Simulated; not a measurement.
# C₃H₇BrSiZn: one molecule under many settings, part 2 of 2

Gaussian basis; the settings change from run to run. The steps go on from the part before.

## (9) B2GP-PLYP/cc-pVTZ-DK

The input, in.yaml:

```yaml
crystal:
  periodic: [false, false, false]
  atoms:
    - {symbol: Si, position_ang: [0.156853, -2.038497, 0.614087]}
    - {symbol: C, position_ang: [0.179723, -0.185931, 0.581214]}
    - {symbol: Br, position_ang: [1.807920, 0.454025, 1.507226]}
    - {symbol: C, position_ang: [0.010259, 0.571192, -0.749654]}
    - {symbol: C, position_ang: [-0.567649, 1.993036, -0.579467]}
    - {symbol: Zn, position_ang: [-1.175611, 1.218171, 1.178924]}
    - {symbol: H, position_ang: [1.325263, -2.655887, -0.076983]}
    - {symbol: H, position_ang: [-1.087135, -2.486768, -0.077239]}
    - {symbol: H, position_ang: [0.134858, -2.514764, 2.019808]}
    - {symbol: H, position_ang: [0.973817, 0.610813, -1.274787]}
    - {symbol: H, position_ang: [-0.680863, -0.020340, -1.360578]}
    - {symbol: H, position_ang: [-1.267129, 2.293772, -1.355183]}
    - {symbol: H, position_ang: [0.189695, 2.761177, -0.427348]}
basis:
  gaussian: {orbitals: cc-pVTZ-DK}
hamiltonian: {xc: {name: B2GP-PLYP}}
output: {forces: true}
```

Run with:

```console
$ dft run in.yaml --threads 2 --pin off --events-out ev --progress --plain --max-ram 22528MiB --backend cuda --devices 0, --max-vram 18GiB
```

The program printed, shortened:

```text
Functional definition: B2GP-PLYP
  name "B2GP-PLYP"
  cite "Karton, Tarnopolsky, Lamère, Schatz & Martin, J. Phys. Chem. A 112, 12868 (2008) doi:10.1021/jp801805p"
  cite "Becke, Phys. Rev. A 38, 3098 (1988) doi:10.1103/PhysRevA.38.3098"
  cite "Lee, Yang & Parr, Phys. Rev. B 37, 785 (1988) doi:10.1103/PhysRevB.37.785"
[...]
2049 factors; integrals over basis functions are off by at most 1.2e-3 eV
[...]
mean field -130859.11467473 eV, -4808.9837648028 hartree, gradient 5.0e-6 eV, S^2 0.000000; 0 other end points of the search recorded, 0 dependent functions left out
22 core orbitals not correlated, not the lowest: weight in the atoms' cores, before any rotation towards them, 1.000 or more for the frozen orbitals, at most 0.000 for the correlated occupied ones
reference -130859.11482046 eV, -4808.9837701580 hartree; 30, 30 occupied and 281, 281 virtual orbitals, 2049 factors
[...]
Atom 3 at     0.010259     0.571192    -0.749654 Å, force     0.065168    -0.157417    -0.277808 eV/Å
Atom 4 at    -0.567649     1.993036    -0.579467 Å, force    -0.017168     0.174197     0.029590 eV/Å
Atom 5 at    -1.175611     1.218171     1.178924 Å, force     0.059985    -0.029539    -0.158731 eV/Å
Atom 6 at     1.325263    -2.655887    -0.076983 Å, force    -0.108859     0.077593     0.062794 eV/Å
Atom 7 at    -1.087135    -2.486768    -0.077239 Å, force     0.121081     0.040636     0.063261 eV/Å
Atom 8 at     0.134858    -2.514764     2.019808 Å, force     0.004023     0.045690    -0.138617 eV/Å
Atom 9 at     0.973817     0.610813    -1.274787 Å, force    -0.133538     0.012615     0.096996 eV/Å
Atom 10 at    -0.680863    -0.020340    -1.360578 Å, force     0.077730     0.099643     0.088100 eV/Å
Atom 11 at    -1.267129     2.293772    -1.355183 Å, force     0.078061    -0.040293     0.116313 eV/Å
Atom 12 at     0.189695     2.761177    -0.427348 Å, force    -0.106313    -0.102523    -0.016257 eV/Å
Dipole moment:    -0.499905     0.231525    -0.009824 e Å
```

Wall time 13 s (1 × H100 (card shared with other runs) with 2 threads of AMD EPYC 7R13, shared host); peak host memory 2.2 GiB.

Largest force 0.363 eV/Å, dipole 2.65 D.

## (10) PBE/6-31G*

This run has D3(BJ) with three-body dispersion.

in.yaml, as its differences from that of step 9:

```diff
@@ -17,4 +17,4 @@
 basis:
-  gaussian: {orbitals: cc-pVTZ-DK}
-hamiltonian: {xc: {name: B2GP-PLYP}}
+  gaussian: {orbitals: "6-31G*"}
+hamiltonian: {xc: {name: PBE}, dispersion: d3bjatm}
 output: {forces: true}
```

Run with:

```console
$ dft run in.yaml --threads 2 --pin off --events-out ev --progress --plain --max-ram 22528MiB --backend cpu
```

The program printed, shortened:

```text
Functional definition: PBE
  name "PBE"
  cite "Perdew, Burke & Ernzerhof, Phys. Rev. Lett. 77, 3865 (1996) doi:10.1103/PhysRevLett.77.3865"
  parent pbe
[...]
1747 factors; their error is unknown
[...]
mean field -129523.16821975 eV, -4759.8886381191 hartree, gradient 3.8e-5 eV, S^2 0.000000; 0 other end points of the search recorded, 0 dependent functions left out
[...]
reference -129523.16826509 eV, -4759.8886397855 hartree; 52, 52 occupied and 97, 97 virtual orbitals, 1747 factors
Total energy: -129523.57837804 eV, -4759.9037111584 hartree
Atom 0 at     0.156853    -2.038497     0.614087 Å, force    -0.029140    -0.021725     0.001506 eV/Å
Atom 1 at     0.179723    -0.185931     0.581214 Å, force    -0.348545     0.241249     0.237197 eV/Å
Atom 2 at     1.807920     0.454025     1.507226 Å, force     0.367681     0.173931     0.231795 eV/Å
Atom 3 at     0.010259     0.571192    -0.749654 Å, force    -0.233832     0.112404     0.216515 eV/Å
Atom 4 at    -0.567649     1.993036    -0.579467 Å, force    -0.179047    -0.104723     0.604416 eV/Å
Atom 5 at    -1.175611     1.218171     1.178924 Å, force     0.340737    -0.228185    -0.654327 eV/Å
Atom 6 at     1.325263    -2.655887    -0.076983 Å, force     0.195072    -0.142481    -0.114650 eV/Å
Atom 7 at    -1.087135    -2.486768    -0.077239 Å, force    -0.202067    -0.084457    -0.112311 eV/Å
Atom 8 at     0.134858    -2.514764     2.019808 Å, force    -0.003884    -0.094439     0.223701 eV/Å
Atom 9 at     0.973817     0.610813    -1.274787 Å, force     0.283225    -0.004693    -0.197795 eV/Å
Atom 10 at    -0.680863    -0.020340    -1.360578 Å, force    -0.238689    -0.197184    -0.198502 eV/Å
Atom 11 at    -1.267129     2.293772    -1.355183 Å, force    -0.223282     0.098552    -0.253469 eV/Å
Atom 12 at     0.189695     2.761177    -0.427348 Å, force     0.271769     0.251750     0.015924 eV/Å
Dipole moment:    -0.462747     0.226993    -0.069710 e Å
```

It took 5.5 s on 2 threads of AMD EPYC 7R13, shared host.

Largest force 0.772 eV/Å, dipole 2.50 D.

## (11) All runs side by side

```
                 level  charge  multiplicity               geometry  functions  energy (eV)   time
B2GP-PLYP/ANO-RCC-VTZP       1             2                relaxed        324  -130871.003   24 s
     BHLYP/aug-cc-pVDZ      -1             2                 scaled        254  -130610.189   41 s
  revPBE0/ANO-RCC-VTZP       1             2                relaxed        324  -130891.940   10 s
    PBEsol/aug-cc-pVDZ       0             1  relaxed, point charge        254  -129430.027   17 s
       wB97X-V/cc-pVTZ       1             2                 shaken        333  -130595.220   23 s
       PBE/aug-pcseg-2       0             1                relaxed        489  -129545.406  6.5 s
  wB97X-V/ANO-RCC-VTZP       1             2                 shaken        324  -128704.393   28 s
  B2GP-PLYP/cc-pVTZ-DK       0             1                relaxed        333  -130878.950   13 s
            PBE/6-31G*       0             1                relaxed        149  -129523.578  5.5 s
```

## (12) Outcome

The summary covers parts 1 to 2.

| quantity | value |
| --- | --- |
| runs | 9 |
| quickest | PBE/6-31G*, 5.5 s |
| slowest | BHLYP/aug-cc-pVDZ, 41 s |
| spread of total energies, same state and geometry | 1355.4 eV |
| dipole, same state and geometry | 2.46 to 2.65 D |

What this shows: Run time spans a factor of 7, from PBE/6-31G* to BHLYP/aug-cc-pVDZ. The jobs differ in tasks and options as well as level. The totals spread over 1355 eV; they can't be compared across methods or bases. Some of these runs are scalar-relativistic and others not, which shifts the totals of all-electron atoms past neon by eV; core potentials, where a basis has them, take the core out of the total altogether. At the PBE0-D4/def2-TZVP geometry and in the same state, runs without warnings or point charges leave forces up to 0.77 eV/Å (PBE/6-31G*). At that geometry and state the dipole changes by 8 % between the lowest and highest value.
